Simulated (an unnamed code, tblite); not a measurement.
# CrMe2 (C2H6Cr): spin-state energies by level

Aim: set other spin states of CrMe2 (C2H6Cr) against its quintet, on many levels of theory.

Computed with the unnamed code, Gaussian basis. Level: as each input shows.

The runs, in order: singlet, relaxed (GFN1-xTB, GFN2-xTB, PBE0-D4/def2-TZVP, PBE-D4/def2-TZVP, r2SCAN-D4/def2-TZVP, B97M-V/def2-TZVP, B2PLYP/def2-TZVP, BLYP-D4/def2-TZVP, LC-ωPBE/def2-TZVP, ωB97M-V/def2-TZVP, HSE06-D4/def2-TZVP, r2SCANh-D4/def2-TZVP, PBE-QIDH/def2-TZVP, HF/def2-TZVP, BHLYP-D4/def2-TZVP, LDA/def2-TZVP, revPBE-D4/def2-TZVP, CAM-B3LYP-D4/def2-TZVP, B3LYP-D4/def2-TZVP, ωB97X-V/def2-TZVP, r2SCAN0-D4/def2-TZVP, HF/STO-3G, RPA/def2-TZVP); triplet, relaxed (GFN1-xTB, GFN2-xTB, PBE0-D4/def2-TZVP, PBE-D4/def2-TZVP, r2SCAN-D4/def2-TZVP, B97M-V/def2-TZVP, B2PLYP/def2-TZVP, BLYP-D4/def2-TZVP, LC-ωPBE/def2-TZVP, ωB97M-V/def2-TZVP, HSE06-D4/def2-TZVP, r2SCANh-D4/def2-TZVP, PBE-QIDH/def2-TZVP, HF/def2-TZVP, BHLYP-D4/def2-TZVP, LDA/def2-TZVP, revPBE-D4/def2-TZVP, CAM-B3LYP-D4/def2-TZVP, B3LYP-D4/def2-TZVP, ωB97X-V/def2-TZVP, r2SCAN0-D4/def2-TZVP, HF/STO-3G, CCSD(T)/def2-TZVP, RPA/def2-TZVP); broken-symmetry singlet, at the geometry of the singlet (PBE0-D4/def2-TZVP, PBE-D4/def2-TZVP, r2SCAN-D4/def2-TZVP); the quintet's energies come from earlier runs.

20 further runs of the same task are left out: 20 that didn't finish.

### Step 1. The structure

The quintet was relaxed beforehand with PBE-D4/def2-TZVP.

9 atoms, charge 0, spin multiplicity 5.

Atoms are counted from 1 here; the program's logs count them from 0.

Bond lengths: Cr1–C2 2.016 Å, Cr1–C6 2.016 Å, C2–H3 1.101 Å, C2–H4 1.108 Å, C2–H5 1.101 Å, C6–H7 1.101 Å, C6–H8 1.108 Å, C6–H9 1.101 Å. Angles: C2–Cr1–C6 115.1°, Cr1–C2–H3 111.4°, Cr1–C2–H4 106.6°, Cr1–C2–H5 111.4°, H3–C2–H4 108.9°, H3–C2–H5 109.6°, H4–C2–H5 108.9°, Cr1–C6–H7 111.4°, Cr1–C6–H8 106.6°, Cr1–C6–H9 111.4°, H7–C6–H8 108.9°, H7–C6–H9 109.6°, H8–C6–H9 108.9°.

Geometry (Å):

| atom | x (Å) | y (Å) | z (Å) |
| --- | --- | --- | --- |
| Cr1 | 0.95534 | -0.50417 | 0.00117 |
| C2 | 0.00085 | 0.00834 | 1.70076 |
| H3 | -0.13062 | 1.09895 | 1.77506 |
| H4 | 0.64031 | -0.33387 | 2.53816 |
| H5 | -0.97957 | -0.48693 | 1.77551 |
| C6 | -0.00284 | -0.00653 | -1.70076 |
| H7 | -0.98669 | -0.49641 | -1.76545 |
| H8 | 0.63092 | -0.36325 | -2.53644 |
| H9 | -0.12769 | 1.08389 | -1.78799 |

Formally the metal is d4. No spin-orbit coupling is included.

### Step 2. Relaxing the singlet

in.yaml

```yaml
crystal:
  periodic: [false, false, false]
  atoms:
    - {symbol: Cr, position_ang: [0.955339, -0.504166, 0.001169]}
    - {symbol: C, position_ang: [0.000850, 0.008339, 1.700764]}
    - {symbol: H, position_ang: [-0.130622, 1.098945, 1.775056]}
    - {symbol: H, position_ang: [0.640309, -0.333870, 2.538158]}
    - {symbol: H, position_ang: [-0.979568, -0.486933, 1.775511]}
    - {symbol: C, position_ang: [-0.002844, -0.006531, -1.700763]}
    - {symbol: H, position_ang: [-0.986692, -0.496413, -1.765449]}
    - {symbol: H, position_ang: [0.630921, -0.363248, -2.536443]}
    - {symbol: H, position_ang: [-0.127694, 1.083887, -1.787992]}
basis:
  gaussian: {orbitals: def2-TZVP}
hamiltonian: {xc: pbe, dispersion: d4}
scf: {lower_state_search: "off"}
output: {orbitals: {seedname: orbitals}}
relax: {f_tol: 0.02, max_steps: 100}
```

Command:

```bash
dft run in.yaml --threads 2 --pin off --events-out ev --progress --plain --max-ram 4352MiB
```

What it wrote (excerpt; [...] marks lines left out):

```text
Functional definition: PBE
  name "PBE"
  cite "Perdew, Burke & Ernzerhof, Phys. Rev. Lett. 77, 3865 (1996) doi:10.1103/PhysRevLett.77.3865"
  parent pbe
[...]
1053 factors; their error is unknown
[...]
mean field -30580.68795146 eV, -1123.8195538812 hartree, gradient 2.7e-6 eV, S^2 0.000000; 0 other end points of the search recorded, 0 dependent functions left out
[...]
reference -30580.68800676 eV, -1123.8195559135 hartree; 21, 21 occupied and 122, 122 virtual orbitals, 1053 factors
relax step   1: F+E_penalty+E_count = -30580.83049409 eV  Δ(F+E_penalty+E_count) = +0.000e0 eV  max|allowed force component| = 9.180e-1 eV/Å  Δτ_max = 0.0000 Å  (98 SCF iters, accepted)
[...]
Atom 3 at     0.494001    -0.628982     2.416880 Å, force     0.002865    -0.002309     0.004013 eV/Å
Atom 4 at    -1.157542     0.017264     1.945255 Å, force    -0.001093     0.001144     0.004060 eV/Å
Atom 5 at     0.072807     0.195623    -1.618409 Å, force    -0.006541     0.000136     0.008202 eV/Å
Atom 6 at    -0.532311    -0.766842    -1.341140 Å, force     0.000744     0.002260    -0.001996 eV/Å
Atom 7 at     0.806509    -0.071660    -2.413262 Å, force     0.003377    -0.000925    -0.004008 eV/Å
Atom 8 at    -0.643862     0.952976    -1.950274 Å, force    -0.001475     0.000635    -0.004030 eV/Å
Dipole moment:     0.069267    -0.037333     0.000095 e Å
Checks for a lower state left out: stability, starts, cluster_reference, orbital_swaps, neighbouring_geometries, increment
```

Wall time 27 s (2 threads of Intel Xeon 6975P-C, shared host).

Along the way:

| step | energy from step 1 (eV) | largest force component (eV/Å) |
| --- | --- | --- |
| 1 | 0.0000 | 0.9180 |
| 2 | -0.0900 | 0.5773 |
| 3 | -0.1678 | 0.5467 |
| 4 | -0.2494 | 0.4808 |
| 5 | -0.3295 | 0.4408 |
| 6 | -0.3530 | 0.4116 |
| 7 | -0.3659 | 0.0992 |
| 8 | -0.3668 | 0.0653 |
| 9 | -0.3674 | 0.0328 |
| 10 | -0.3681 | 0.0623 |
| 11 | -0.3685 | 0.0246 |
| 12 | -0.3686 | 0.0088 |

Distances of close pairs at the start and the end, largest changes first:

| bond | before (Å) | after (Å) | change (Å) |
| --- | --- | --- | --- |
| Cr1–H3 | 2.626 | 1.890 | -0.736 |
| Cr1–H7 | 2.625 | 1.890 | -0.735 |
| Cr1–C6 | 2.016 | 1.854 | -0.162 |
| Cr1–C2 | 2.016 | 1.854 | -0.161 |
| C6–H7 | 1.101 | 1.170 | +0.069 |
| C2–H3 | 1.101 | 1.170 | +0.069 |
| C6–H9 | 1.101 | 1.094 | -0.007 |
| C2–H5 | 1.101 | 1.094 | -0.007 |

### Step 3. Singlet, first pass, PBE0-D4/def2-SVP

start.molden holds the orbitals of an earlier run on this state, given as this run's starting guess.

in.yaml

```yaml
crystal:
  periodic: [false, false, false]
  atoms:
    - {symbol: Cr, position_ang: [0.747146, -0.402436, 0.001755]}
    - {symbol: C, position_ang: [-0.129338, -0.165094, 1.618305]}
    - {symbol: H, position_ang: [0.342589, 0.869160, 1.340902]}
    - {symbol: H, position_ang: [0.494001, -0.628982, 2.416880]}
    - {symbol: H, position_ang: [-1.157542, 0.017264, 1.945255]}
    - {symbol: C, position_ang: [0.072807, 0.195623, -1.618409]}
    - {symbol: H, position_ang: [-0.532311, -0.766842, -1.341140]}
    - {symbol: H, position_ang: [0.806509, -0.071660, -2.413262]}
    - {symbol: H, position_ang: [-0.643862, 0.952976, -1.950274]}
basis:
  gaussian: {orbitals: def2-SVP, initial_orbitals: start.molden}
hamiltonian: {xc: pbe0, dispersion: d4}
output: {orbitals: {seedname: orbitals}}
```

Same command.

What it wrote (excerpt; [...] marks lines left out):

```text
Functional definition: PBE0
  name "PBE0"
  cite "Adamo & Barone, J. Chem. Phys. 110, 6158 (1999) doi:10.1063/1.478522"
  cite "Perdew, Burke & Ernzerhof, Phys. Rev. Lett. 77, 3865 (1996) doi:10.1103/PhysRevLett.77.3865"
  parent pbe
[...]
961 factors; integrals over basis functions are off by at most 1.2e-3 eV
[...]
mean field -30574.72790389 eV, -1123.6005261729 hartree, gradient 1.2e-5 eV, S^2 0.000000; 3 other end points of the search recorded, 0 dependent functions left out
reference -30574.72795449 eV, -1123.6005280324 hartree; 21, 21 occupied and 68, 68 virtual orbitals, 961 factors
Total energy: -30574.85187227 eV, -1123.6050819269 hartree
```

Wall time 4.3 s (2 threads of Intel Xeon 6975P-C, shared host).

From the report: HOMO -5.25 eV, LUMO -1.16 eV.

### Step 4. Singlet, GFN1-xTB

Tight binding, by tblite at 300 K electronic temperature and without a spin-polarisation term:

```python
tblite.interface.Calculator('GFN1-xTB', numbers, positions, charge=0, uhf=0).singlepoint()
```

Energy -248.9823 eV, HOMO -9.38 eV, LUMO -9.31 eV.

### Step 5. Singlet, GFN2-xTB

Tight binding, by tblite at 300 K electronic temperature and without a spin-polarisation term:

```python
tblite.interface.Calculator('GFN2-xTB', numbers, positions, charge=0, uhf=0).singlepoint()
```

Energy -249.1895 eV, HOMO -7.03 eV, LUMO -6.90 eV.

### Step 6. Singlet, PBE0-D4/def2-TZVP

in.yaml: that of step 3 with these lines changed.

```diff
@@ -13,4 +13,5 @@
 basis:
-  gaussian: {orbitals: def2-SVP, initial_orbitals: start.molden}
+  gaussian: {orbitals: def2-TZVP, initial_orbitals: start.molden}
 hamiltonian: {xc: pbe0, dispersion: d4}
+scf: {omitted_lower_state_checks: [starts]}
 output: {orbitals: {seedname: orbitals}}
```

The command is unchanged.

What it wrote (excerpt; [...] marks lines left out):

```text
Functional definition: PBE0
  name "PBE0"
  cite "Adamo & Barone, J. Chem. Phys. 110, 6158 (1999) doi:10.1063/1.478522"
  cite "Perdew, Burke & Ernzerhof, Phys. Rev. Lett. 77, 3865 (1996) doi:10.1103/PhysRevLett.77.3865"
  parent pbe
[...]
1113 factors; their error is unknown
[...]
mean field -30581.12725670 eV, -1123.8356980513 hartree, gradient 1.1e-5 eV, S^2 0.000000; 0 other end points of the search recorded, 0 dependent functions left out
reference -30581.12729676 eV, -1123.8356995232 hartree; 21, 21 occupied and 122, 122 virtual orbitals, 1113 factors
Total energy: -30581.25121454 eV, -1123.8402534178 hartree
Checks for a lower state left out: starts
```

It took 4.8 s on 2 threads of Intel Xeon 6975P-C, shared host.

Report: HOMO -5.36 eV, LUMO -1.45 eV.

### Step 7. Singlet, PBE-D4/def2-TZVP

in.yaml: that of step 6 with these lines changed.

```diff
@@ -14,3 +14,3 @@
   gaussian: {orbitals: def2-TZVP, initial_orbitals: start.molden}
-hamiltonian: {xc: pbe0, dispersion: d4}
+hamiltonian: {xc: pbe, dispersion: d4}
 scf: {omitted_lower_state_checks: [starts]}
```

Launched as before.

What it wrote (excerpt; [...] marks lines left out):

```text
Functional definition: PBE
  name "PBE"
  cite "Perdew, Burke & Ernzerhof, Phys. Rev. Lett. 77, 3865 (1996) doi:10.1103/PhysRevLett.77.3865"
  parent pbe
[...]
1053 factors; their error is unknown
[...]
mean field -30581.05082670 eV, -1123.8328893006 hartree, gradient 7.6e-6 eV, S^2 0.000000; 0 other end points of the search recorded, 0 dependent functions left out
reference -30581.05088157 eV, -1123.8328913170 hartree; 21, 21 occupied and 122, 122 virtual orbitals, 1053 factors
Total energy: -30581.19909958 eV, -1123.8383382283 hartree
Checks for a lower state left out: starts
```

It took 1.7 s on 2 threads of Intel Xeon 6975P-C, shared host.

From the report: HOMO -3.68 eV, LUMO -3.45 eV.

### Step 8. Singlet, r2SCAN-D4/def2-TZVP

in.yaml: that of step 7 with these lines changed.

```diff
@@ -14,3 +14,3 @@
   gaussian: {orbitals: def2-TZVP, initial_orbitals: start.molden}
-hamiltonian: {xc: pbe, dispersion: d4}
+hamiltonian: {xc: r2scan, dispersion: d4}
 scf: {omitted_lower_state_checks: [starts]}
```

The command is unchanged.

What it wrote (excerpt; [...] marks lines left out):

```text
Functional definition: r2SCAN
  name "r2SCAN"
  cite "Furness, Kaplan, Ning, Perdew & Sun, J. Phys. Chem. Lett. 11, 8208 (2020) doi:10.1021/acs.jpclett.0c02405"
  cite "Furness, Kaplan, Ning, Perdew & Sun, J. Phys. Chem. Lett. 11, 9248 (2020) doi:10.1021/acs.jpclett.0c03077"
  parent r2scan
[...]
1053 factors; their error is unknown
[...]
mean field -30587.98031513 eV, -1124.0875433034 hartree, gradient 2.3e-5 eV, S^2 0.000000; 0 other end points of the search recorded, 0 dependent functions left out
reference -30587.98033322 eV, -1124.0875439680 hartree; 21, 21 occupied and 122, 122 virtual orbitals, 1053 factors
Total energy: -30588.01520315 eV, -1124.0888254142 hartree
Checks for a lower state left out: starts
```

Run time: 3.2 s. Hardware: 2 threads of Intel Xeon 6975P-C, shared host.

From the report: HOMO -3.98 eV, LUMO -2.96 eV.

### Step 9. Singlet, B97M-V/def2-TZVP

in.yaml: that of step 8 with these lines changed.

```diff
@@ -14,3 +14,3 @@
   gaussian: {orbitals: def2-TZVP, initial_orbitals: start.molden}
-hamiltonian: {xc: r2scan, dispersion: d4}
+hamiltonian: {xc: {name: B97M-V}}
 scf: {omitted_lower_state_checks: [starts]}
```

The command is unchanged.

What it wrote (excerpt; [...] marks lines left out):

```text
Functional definition: B97M-V
  name "B97M-V"
  cite "Mardirossian & Head-Gordon, J. Chem. Phys. 142, 074111 (2015) doi:10.1063/1.4907719"
  cite "Becke, J. Chem. Phys. 107, 8554 (1997) doi:10.1063/1.475007"
  cite "Vydrov & Van Voorhis, J. Chem. Phys. 133, 244103 (2010) doi:10.1063/1.3521275"
  # Of w^i u^j: cxij and so on, Table III.
[...]
  gx(w, u) = cx00 + cx01*u + cx02*u^2 + (cx10 + cx11*u)*w
[...]
      + integral(e_c_pw_mod_opposite_spin*gos(b97_w_opposite, b97_u_opposite)) + vv10(b, c)
[...]
1053 factors; their error is unknown
[...]
mean field -30583.45636733 eV, -1123.9212912879 hartree, gradient 2.4e-5 eV, S^2 0.000000; 0 other end points of the search recorded, 0 dependent functions left out
reference -30583.45644857 eV, -1123.9212942734 hartree; 21, 21 occupied and 122, 122 virtual orbitals, 1053 factors
Total energy: -30583.45644857 eV, -1123.9212942734 hartree
Checks for a lower state left out: starts
```

Wall time 17 s (2 threads of Intel Xeon 6975P-C, shared host).

HOMO -4.22 eV, LUMO -2.68 eV.

### Step 10. Singlet, B2PLYP/def2-TZVP

in.yaml: that of step 9 with these lines changed.

```diff
@@ -14,4 +14,3 @@
   gaussian: {orbitals: def2-TZVP, initial_orbitals: start.molden}
-hamiltonian: {xc: {name: B97M-V}}
+hamiltonian: {xc: {name: B2PLYP}}
 scf: {omitted_lower_state_checks: [starts]}
-output: {orbitals: {seedname: orbitals}}
```

Launched as before.

What it wrote (excerpt; [...] marks lines left out):

```text
Functional definition: B2PLYP
  name "B2PLYP"
  cite "Grimme, J. Chem. Phys. 124, 034108 (2006) doi:10.1063/1.2148954"
  cite "Becke, Phys. Rev. A 38, 3098 (1988) doi:10.1103/PhysRevA.38.3098"
  cite "Lee, Yang & Parr, Phys. Rev. B 37, 785 (1988) doi:10.1103/PhysRevB.37.785"
[...]
1117 factors; integrals over basis functions are off by at most 1.2e-3 eV
[...]
7 core orbitals not correlated: weight in the atoms' cores, before any rotation towards them, 1.000 or more for the frozen orbitals, at most 0.000 for the correlated occupied ones
reference -30574.64217994 eV, -1123.5973758759 hartree; 14, 14 occupied and 122, 122 virtual orbitals, 1117 factors
second order -28.12577397 eV of doubles, -0.00000000 eV of singles
Total energy: -30582.23613891 eV, -1123.8764487208 hartree
Checks for a lower state left out: starts
```

Wall time 6 s (2 threads of Intel Xeon 6975P-C, shared host).

 Doubts: restricted state is unstable towards broken spin symmetry.

### Step 11. Singlet, BLYP-D4/def2-TZVP

in.yaml: that of step 10 with these lines changed.

```diff
@@ -14,3 +14,4 @@
   gaussian: {orbitals: def2-TZVP, initial_orbitals: start.molden}
-hamiltonian: {xc: {name: B2PLYP}}
+hamiltonian: {xc: {name: BLYP}, dispersion: d4}
 scf: {omitted_lower_state_checks: [starts]}
+output: {orbitals: {seedname: orbitals}}
```

Same command.

What it wrote (excerpt; [...] marks lines left out):

```text
Functional definition: BLYP
  name "BLYP"
  cite "Becke, Phys. Rev. A 38, 3098 (1988) doi:10.1103/PhysRevA.38.3098"
  cite "Lee, Yang & Parr, Phys. Rev. B 37, 785 (1988) doi:10.1103/PhysRevB.37.785"
[...]
1053 factors; their error is unknown
[...]
mean field -30590.50432772 eV, -1124.1802990552 hartree, gradient 4.9e-6 eV, S^2 0.000000; 0 other end points of the search recorded, 0 dependent functions left out
reference -30590.50469522 eV, -1124.1803125606 hartree; 21, 21 occupied and 122, 122 virtual orbitals, 1053 factors
Total energy: -30590.83498605 eV, -1124.1924505247 hartree
Checks for a lower state left out: starts
```

Run time: 2.5 s. Hardware: 2 threads of Intel Xeon 6975P-C, shared host.

From the report: HOMO -3.66 eV, LUMO -3.28 eV.

### Step 12. Singlet, LC-ωPBE/def2-TZVP

in.yaml: that of step 11 with these lines changed.

```diff
@@ -14,3 +14,3 @@
   gaussian: {orbitals: def2-TZVP, initial_orbitals: start.molden}
-hamiltonian: {xc: {name: BLYP}, dispersion: d4}
+hamiltonian: {xc: {name: LC-wPBE}}
 scf: {omitted_lower_state_checks: [starts]}
```

Launched as before.

What it wrote (excerpt; [...] marks lines left out):

```text
Functional definition: LC-wPBE
  name "LC-wPBE"
  cite "Vydrov & Scuseria, J. Chem. Phys. 125, 234109 (2006) doi:10.1063/1.2409292"
  cite "Heyd & Scuseria, J. Chem. Phys. 120, 7274 (2004) doi:10.1063/1.1668634"
  cite "Ernzerhof & Perdew, J. Chem. Phys. 109, 3313 (1998) doi:10.1063/1.476928"
  cite "Perdew, Burke & Ernzerhof, Phys. Rev. Lett. 77, 3865 (1996) doi:10.1103/PhysRevLett.77.3865"
  parent pbe
[...]
1053 factors; their error is unknown
358 factors; integrals over basis functions are off by at most 3.7e-5 eV
[...]
mean field -30583.26847648 eV, -1123.9143864268 hartree, gradient 1.2e-5 eV, S^2 0.000000; 0 other end points of the search recorded, 0 dependent functions left out
reference -30583.26847649 eV, -1123.9143864271 hartree; 21, 21 occupied and 122, 122 virtual orbitals, 1053 factors
Total energy: -30583.26847649 eV, -1123.9143864271 hartree
Checks for a lower state left out: starts
```

It took 6 s on 2 threads of Intel Xeon 6975P-C, shared host.

HOMO -8.00 eV, LUMO 0.83 eV.

### Step 13. Singlet, ωB97M-V/def2-TZVP

in.yaml: that of step 12 with these lines changed.

```diff
@@ -14,3 +14,3 @@
   gaussian: {orbitals: def2-TZVP, initial_orbitals: start.molden}
-hamiltonian: {xc: {name: LC-wPBE}}
+hamiltonian: {xc: {name: wB97M-V}}
 scf: {omitted_lower_state_checks: [starts]}
```

Same command.

What it wrote (excerpt; [...] marks lines left out):

```text
Functional definition: wB97M-V
  name "wB97M-V"
  cite "Mardirossian & Head-Gordon, J. Chem. Phys. 144, 214110 (2016) doi:10.1063/1.4952647"
  cite "Becke, J. Chem. Phys. 107, 8554 (1997) doi:10.1063/1.475007"
  cite "Vydrov & Van Voorhis, J. Chem. Phys. 133, 244103 (2010) doi:10.1063/1.3521275"
  # Of w^i u^j: cxij and so on, Table III.
[...]
  gx(w, u) = 1 - cx + cx01*u + cx10*w
[...]
1083 factors; their error is unknown
298 factors; integrals over basis functions are off by at most 2.0e-5 eV
[...]
mean field -30586.62960693 eV, -1124.0379056923 hartree, gradient 1.8e-5 eV, S^2 0.000000; 0 other end points of the search recorded, 0 dependent functions left out
reference -30586.62967114 eV, -1124.0379080523 hartree; 21, 21 occupied and 122, 122 virtual orbitals, 1083 factors
Total energy: -30586.62967114 eV, -1124.0379080523 hartree
Checks for a lower state left out: starts
```

Wall time 21 s (2 threads of Intel Xeon 6975P-C, shared host).

From the report: HOMO -7.89 eV, LUMO 0.44 eV.

### Step 14. Singlet, HSE06-D4/def2-TZVP

in.yaml: that of step 13 with these lines changed.

```diff
@@ -14,3 +14,3 @@
   gaussian: {orbitals: def2-TZVP, initial_orbitals: start.molden}
-hamiltonian: {xc: {name: wB97M-V}}
+hamiltonian: {xc: hse06, dispersion: d4}
 scf: {omitted_lower_state_checks: [starts]}
```

The command is unchanged.

What it wrote (excerpt; [...] marks lines left out):

```text
Functional definition: HSE06
  name "HSE06"
  cite "Heyd, Scuseria & Ernzerhof, J. Chem. Phys. 118, 8207 (2003) doi:10.1063/1.1564060"
  cite "Krukau, Vydrov, Izmaylov & Scuseria, J. Chem. Phys. 125, 224106 (2006) doi:10.1063/1.2404663"
  cite "Heyd & Scuseria, J. Chem. Phys. 120, 7274 (2004) doi:10.1063/1.1668634"
  cite "Ernzerhof & Perdew, J. Chem. Phys. 109, 3313 (1998) doi:10.1063/1.476928"
[...]
1113 factors; their error is unknown
92 factors; integrals over basis functions are off by at most 1.4e-6 eV
[...]
mean field -30580.77233852 eV, -1123.8226550488 hartree, gradient 7.2e-6 eV, S^2 0.000000; 0 other end points of the search recorded, 0 dependent functions left out
reference -30580.77239186 eV, -1123.8226570090 hartree; 21, 21 occupied and 122, 122 virtual orbitals, 1113 factors
Total energy: -30580.88777181 eV, -1123.8268971436 hartree
Checks for a lower state left out: starts
```

Run time: 5.5 s. Hardware: 2 threads of Intel Xeon 6975P-C, shared host.

From the report: HOMO -4.95 eV, LUMO -1.84 eV.

### Step 15. Singlet, r2SCANh-D4/def2-TZVP

in.yaml: that of step 14 with these lines changed.

```diff
@@ -14,3 +14,3 @@
   gaussian: {orbitals: def2-TZVP, initial_orbitals: start.molden}
-hamiltonian: {xc: hse06, dispersion: d4}
+hamiltonian: {xc: {name: r2SCANh}, dispersion: d4}
 scf: {omitted_lower_state_checks: [starts]}
```

Launched as before.

What it wrote (excerpt; [...] marks lines left out):

```text
Functional definition: r2SCANh
  name "r2SCANh"
  cite "Bursch, Neugebauer, Ehlert & Grimme, J. Chem. Phys. 156, 134105 (2022) doi:10.1063/5.0086040"
  cite "Furness, Kaplan, Ning, Perdew & Sun, J. Phys. Chem. Lett. 11, 8208 (2020) doi:10.1021/acs.jpclett.0c02405"
  cite "Furness, Kaplan, Ning, Perdew & Sun, J. Phys. Chem. Lett. 11, 9248 (2020) doi:10.1021/acs.jpclett.0c03077"
  parent r2scan
[...]
1065 factors; their error is unknown
[...]
mean field -30587.28296092 eV, -1124.0619160089 hartree, gradient 1.0e-5 eV, S^2 0.000000; 0 other end points of the search recorded, 0 dependent functions left out
reference -30587.28297734 eV, -1124.0619166123 hartree; 21, 21 occupied and 122, 122 virtual orbitals, 1065 factors
Total energy: -30587.32010066 eV, -1124.0632808690 hartree
Checks for a lower state left out: starts
```

Run time: 8.5 s. Hardware: 2 threads of Intel Xeon 6975P-C, shared host.

HOMO -4.63 eV, LUMO -2.22 eV.

### Step 16. Singlet, PBE-QIDH/def2-TZVP

in.yaml: that of step 15 with these lines changed.

```diff
@@ -14,4 +14,3 @@
   gaussian: {orbitals: def2-TZVP, initial_orbitals: start.molden}
-hamiltonian: {xc: {name: r2SCANh}, dispersion: d4}
+hamiltonian: {xc: {name: PBE-QIDH}}
 scf: {omitted_lower_state_checks: [starts]}
-output: {orbitals: {seedname: orbitals}}
```

Same command.

What it wrote (excerpt; [...] marks lines left out):

```text
Functional definition: PBE-QIDH
  name "PBE-QIDH"
  cite "Brémond, Sancho-García, Pérez-Jiménez & Adamo, J. Chem. Phys. 141, 031101 (2014) doi:10.1063/1.4890314"
  cite "Perdew, Burke & Ernzerhof, Phys. Rev. Lett. 77, 3865 (1996) doi:10.1103/PhysRevLett.77.3865"
[...]
1117 factors; integrals over basis functions are off by at most 1.2e-3 eV
[...]
7 core orbitals not correlated: weight in the atoms' cores, before any rotation towards them, 1.000 or more for the frozen orbitals, at most 0.000 for the correlated occupied ones
reference -30567.76881183 eV, -1123.3447842567 hartree; 14, 14 occupied and 122, 122 virtual orbitals, 1117 factors
second order -25.24805459 eV of doubles, -0.00000000 eV of singles
Total energy: -30576.18483002 eV, -1123.6540672209 hartree
Checks for a lower state left out: starts
```

Wall time 4.8 s (2 threads of Intel Xeon 6975P-C, shared host).

 Doubts: restricted state is unstable towards broken spin symmetry.

(Part 1 of 4 ends here.)
